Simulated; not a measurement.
**YPt3: response to strain**

Aim: deform YPt3 (zz strain of -1 %) and compute stress, forces and field gradients with LAPW, PAW and all-electron datasets made for the crystal.

Method: DFT PBEsol, scalar-relativistic.

**1. The structure to begin with**

The structure is cubic, space group Pm-3m (No. 221). Conventional cell: a = 4.076 Å, b = 4.076 Å, c = 4.076 Å, α = 90.00°, β = 90.00°, γ = 90.00°. Around Y (site symmetry m-3m) lie 12 Pt at 2.88 Å. Around Pt (site symmetry 4/mmm) lie 4 Y at 2.88 Å and 8 Pt at 2.88 Å.

Coordinates:

```xyz
4
Lattice="4.0761 0.0000 0.0000 0.0000 4.0761 0.0000 0.0000 0.0000 4.0761" Properties=species:S:1:pos:R:3 pbc="T T T"
Y     0.0000    0.0000    0.0000
Pt    0.0000    2.0381    2.0380
Pt    2.0381    0.0000    2.0380
Pt    2.0381    2.0381    0.0000
```

Atoms are numbered in the order of the input: Y1, Pt2, Pt3, Pt4.

**2. After the deformation**

Space group Pm-3m before, P4/mmm after.

**3. LAPW, all electrons**

File input.yaml:

```yaml
crystal:
  lattice:
    - [4.0761, 0.0, 0.0]
    - [0.0, 4.0761, 0.0]
    - [0.0, 0.0, 4.035339]
  atoms:
    - { symbol: "Y", position: [0.0, 0.0, 0.0] }
    - { symbol: Pt, position: [0.0, 0.5, 0.5] }
    - { symbol: Pt, position: [0.5, 0.0, 0.5] }
    - { symbol: Pt, position: [0.5, 0.5, 0.0] }
kpoints:
  mp_grid: { grid: [8, 8, 8] }
  band_path:
    path:
      - [0.0, 0.0, 0.0]
      - [0.0, 0.5, 0.0]
      - [0.5, 0.5, 0.0]
      - [0.0, 0.0, 0.0]
      - [0.0, 0.0, 0.5]
      - [0.0, 0.5, 0.5]
      - [0.5, 0.5, 0.5]
      - [0.0, 0.0, 0.5]
      - [0.0, 0.5, 0.0]
    npoints: 5
scf:
  occupations: { method: fermi_dirac, width: 0.08 }
hamiltonian:
  xc: pbesol
  pseudopotentials: { kind: all_electron, lapw: { basis_error: 0.0005 } }
output:
  forces: true
  stress: true
  eigenvalues: true
```

Command:

```console
dft run input.yaml --threads 1 --pin off --max-ram 4096MiB --backend cpu --events-out ev --progress --plain --runs-dir out
```

What it wrote, cut to the lines that bear on the results:

```text
LAPW: plane waves up to 8.394 Å⁻¹, error target 5.0e-4 eV per atom; small_component_spin mean_spin; Y in spheres of 1.434 Å, 29 of its electrons in bands, Dirac shells []; Pt in spheres of 1.434 Å, 42 of its electrons in bands, Dirac shells []
[...]
Pseudopotentials: kind: all_electron
Pseudopotential: Y, LAPW, valence charge 29, Koelling and Harmon's equation, gaussian nucleus
Pseudopotential: Pt, LAPW, valence charge 42, Koelling and Harmon's equation, gaussian nucleus
Functional definition: PBEsol
[...]
Crystal: 4 atoms, lattice volume = 67.046 Å³
Basis set: ecut = 268.4241496995357 eV, 691 PW (Γ), exchange–correlation at level 2
Bands: 93, of which v1, the nominal top of the filled ones, is band 78 counted from 1 (77 counted from 0)
Symmetry: 16 space group operations
Space group: P4/mmm (ITA 123), of the structure as read, at distance tolerance 4.1e-5 Å
k-points: 75 of 512
[...]
SCF iter   1: F=—  HF=-1594526.724648 eV  |F-HF|=—  |Δ(HF+E_count)|=         —  Δρ=4.67e-2  dr2=2.84e0  ethr=1.83e-3  ⟨swp⟩=2.0  Hψ=42178  notcnv=0
[...]
the basis was enlarged: its passes take 2.0 MiB over the memory plan, 1 of 1 planned eigensolver slots
[...]
SCF iter  12: F=-1594524.161730 eV  HF=-1594524.161730 eV  |F-HF|=2.10e-8  |Δ(HF+E_count)|=   1.04e-7  Δρ=6.90e-6  dr2=2.63e-8  ethr=4.86e-11  ⟨swp⟩=2.0  Hψ=20541  notcnv=0
[...]
NSCF: frozen V_eff on 41 k-points
SCF converged after 12 iterations
Free energy (F): -1594524.161730 eV
[...]
E sigma→0 (E₀):  -1594524.129206 eV
Entropy (-TS):   -0.065048 eV (-16.262 meV/atom)
Fermi energy:    24.378952 eV
[...]
--- Forces (eV/Å), atoms counted from 1 ---
  atom   1  Y      0.00000000     0.00000000     0.00000000
  atom   2  Pt    -0.00000000     0.00000000     0.00000000
  atom   3  Pt    -0.00000000     0.00000000     0.00000000
  atom   4  Pt    -0.00000000    -0.00000000     0.00000000
[...]
--- Stress (GPa, compression-positive) ---
       -0.153043       0.000000       0.000000
        0.000000      -0.153043       0.000000
        0.000000       0.000000       0.964591
  P = ⅓ Tr σ = 0.2195 GPa (2.195 kbar)
--- Band table (eV; the first three rows and the last of 75) ---
[...]
```

It took 1.8 min on 1 thread of Intel Xeon 6975P-C (Granite Rapids), shared host; peak memory 1.3 GiB.

In short: pressure 0.22 GPa; no gap.

**4. PAW on the default files**

File input.yaml:

```yaml
crystal:
  lattice:
    - [4.0761, 0.0, 0.0]
    - [0.0, 4.0761, 0.0]
    - [0.0, 0.0, 4.035339]
  atoms:
    - { symbol: "Y", position: [0.0, 0.0, 0.0] }
    - { symbol: Pt, position: [0.0, 0.5, 0.5] }
    - { symbol: Pt, position: [0.5, 0.0, 0.5] }
    - { symbol: Pt, position: [0.5, 0.5, 0.0] }
kpoints:
  mp_grid: { grid: [8, 8, 8] }
scf:
  occupations: { method: fermi_dirac, width: 0.08 }
hamiltonian:
  xc: pbesol
  pseudopotentials: { kind: paw }
output:
  forces: true
  stress: true
  eigenvalues: true
  efg: { contact_densities: true }
```

Command:

```console
dft run input.yaml --threads 1 --pin off --max-ram 4096MiB --backend cpu --events-out ev --progress --plain --runs-dir out
```

What it wrote, cut to the lines that bear on the results:

```text
Y, Pt: output.efg is read without spin–orbit coupling, which moves field gradients at and beside such atoms by some per cent and up to a factor of two; PAW files take it under magnetization.noncollinear and magnetization.spin_orbit
[...]
Pseudopotentials: kind: paw
Pseudopotential: Y, paw, valence charge 11, recommended cutoff 420 eV (normal)
Pseudopotential: Pt, paw, valence charge 18, recommended cutoff 420 eV (normal)
Functional definition: PBEsol
[...]
Crystal: 4 atoms, lattice volume = 67.046 Å³
Basis set: ecut = 420 eV, 1341 PW (Γ), exchange–correlation on 60×60×54 points (8 copies of the dense FFT grid, shifted against one another)
Bands: 39, of which v1, the nominal top of the filled ones, is band 33 counted from 1 (32 counted from 0)
Symmetry: 16 space group operations
Space group: P4/mmm (ITA 123), of the structure as read, at distance tolerance 4.1e-5 Å
k-points: 75 of 512
[...]
--- Stress (GPa, compression-positive) ---
       -0.144285       0.000000       0.000000
        0.000000      -0.144285       0.000000
        0.000000       0.000000       0.972680
  P = ⅓ Tr σ = 0.2280 GPa (2.280 kbar)
--- PAW observables at the nuclei: V_zz in 10²¹ V/m², potentials from the cell's mean, atoms counted from 1 ---
  atom   1  Y  V_zz =    +0.062656   η = 0.0000   by run symmetry: allowed
            electrostatic potential = -5729.829149 V   contact ρ = 443162.685345 e/Å³
  atom   2  Pt V_zz =    -7.461682   η = 0.0585   by run symmetry: allowed
            electrostatic potential = -16125.166850 V   contact ρ = 12069394.921084 e/Å³
  atom   3  Pt V_zz =    -7.461682   η = 0.0585   by run symmetry: allowed
            electrostatic potential = -16125.166850 V   contact ρ = 12069394.921084 e/Å³
  atom   4  Pt V_zz =    -6.659020   η = 0.0000   by run symmetry: allowed
            electrostatic potential = -16125.166678 V   contact ρ = 12069392.939172 e/Å³
--- Band table (eV; the first three rows and the last of 75) ---
[...]
```

Run time: 5.5 s. Hardware: 1 thread of Intel Xeon 6975P-C (Granite Rapids), shared host; peak memory 0.55 GiB.

Result: pressure 0.23 GPa; no gap; Vzz Y1 0.06 (η = 0.00), Pt2 -7.46 (η = 0.06), Pt4 -6.66 (η = 0.00) (10²¹ V/m²).

**5. Datasets made for this crystal**

input.yaml, as its differences from that of step 4:

```diff
@@ -16,3 +16,3 @@
   xc: pbesol
-  pseudopotentials: { kind: paw }
+  pseudopotentials: { kind: all_electron, datasets: crystal }
 output:
```

Command:

```console
dft run input.yaml --threads 1 --pin off --max-ram 4096MiB --backend cpu --events-out ev --progress --plain --runs-dir out
```

What it wrote, cut to the lines that bear on the results:

```text
[...]
band count auto-derived: 41 (N_el = 65.0; filled up to band 33; 39 by the electrons, moments and atoms)
Y, Pt: output.efg is read without spin–orbit coupling, which moves field gradients at and beside such atoms by some per cent and up to a factor of two; PAW files take it under magnetization.noncollinear and magnetization.spin_orbit
[...]
Pseudopotentials: kind: all_electron
Pseudopotential: Y, paw, valence charge 11, recommended cutoff 260 eV (normal), Koelling and Harmon's equation, gaussian nucleus
Pseudopotential: Pt, paw, valence charge 18, recommended cutoff 260 eV (normal), Koelling and Harmon's equation, gaussian nucleus
Functional definition: PBEsol
[...]
Crystal: 4 atoms, lattice volume = 67.046 Å³
Basis set: ecut = 260 eV, 619 PW (Γ), exchange–correlation on 48×48×48 points (8 copies of the dense FFT grid, shifted against one another)
[...]
--- Stress (GPa, compression-positive) ---
       -0.149940       0.000000       0.000000
        0.000000      -0.149940       0.000000
        0.000000       0.000000       0.967645
  P = ⅓ Tr σ = 0.2226 GPa (2.226 kbar)
--- PAW observables at the nuclei: V_zz in 10²¹ V/m², potentials from the cell's mean, atoms counted from 1 ---
  atom   1  Y  V_zz =    +0.062861   η = 0.0000   by run symmetry: allowed
            electrostatic potential = -5727.856473 V   contact ρ = 443227.389684 e/Å³
  atom   2  Pt V_zz =    -7.497706   η = 0.0605   by run symmetry: allowed
            electrostatic potential = -16122.287146 V   contact ρ = 12062261.428038 e/Å³
  atom   3  Pt V_zz =    -7.497706   η = 0.0605   by run symmetry: allowed
            electrostatic potential = -16122.287146 V   contact ρ = 12062261.428024 e/Å³
  atom   4  Pt V_zz =    -6.679733   η = 0.0000   by run symmetry: allowed
            electrostatic potential = -16122.289939 V   contact ρ = 12062259.500171 e/Å³
--- Band table (eV; the first three rows and the last of 75) ---
[...]
```

It took 26 s on 1 thread of Intel Xeon 6975P-C (Granite Rapids), shared host; peak memory 1 GiB.

In short: pressure 0.22 GPa; no gap; Vzz Y1 0.06 (η = 0.00), Pt2 -7.50 (η = 0.06), Pt4 -6.68 (η = 0.00) (10²¹ V/m²).

**6. Side by side**

Stress (GPa, compression positive):

```tsv
method	xx	yy	zz	yz	xz	xy
LAPW	-0.15	-0.15	0.96	0.00	0.00	0.00
PAW	-0.14	-0.14	0.97	0.00	0.00	0.00
crystal datasets	-0.15	-0.15	0.97	0.00	0.00	0.00
```

| method | pressure (GPa) | Vzz Y1 (10²¹ V/m²) | Vzz Pt2 (10²¹ V/m²) | Vzz Pt4 (10²¹ V/m²) | SCF cycles, by the record's count |
| --- | --- | --- | --- | --- | --- |
| LAPW | 0.22 | – | – | – | 12 |
| PAW | 0.23 | 0.06 | -7.46 | -6.66 | 6 |
| crystal datasets | 0.22 | 0.06 | -7.50 | -6.68 | 12 |

**7. Summary of results**

```
                                 quantity                                           value
                                 pressure  LAPW 0.22, PAW 0.23, crystal datasets 0.22 GPa
largest shear or deviatoric stress (LAPW)                                        0.75 GPa
```

The largest part of the stress beyond the pressure is 0.75 GPa in size, in the zz component; the atoms are carried along and not relaxed. No run of the undeformed cell stands beside it, so pressure and stress hold what the given cell had before the change, as far as its symmetry allows. PAW: stress within 0.01 GPa of LAPW. Crystal datasets: stress within 0.01 GPa of LAPW. Spin-orbit coupling is left out, though the cell holds Pt; in elements this heavy it can shift bands and gaps by tenths of an eV.
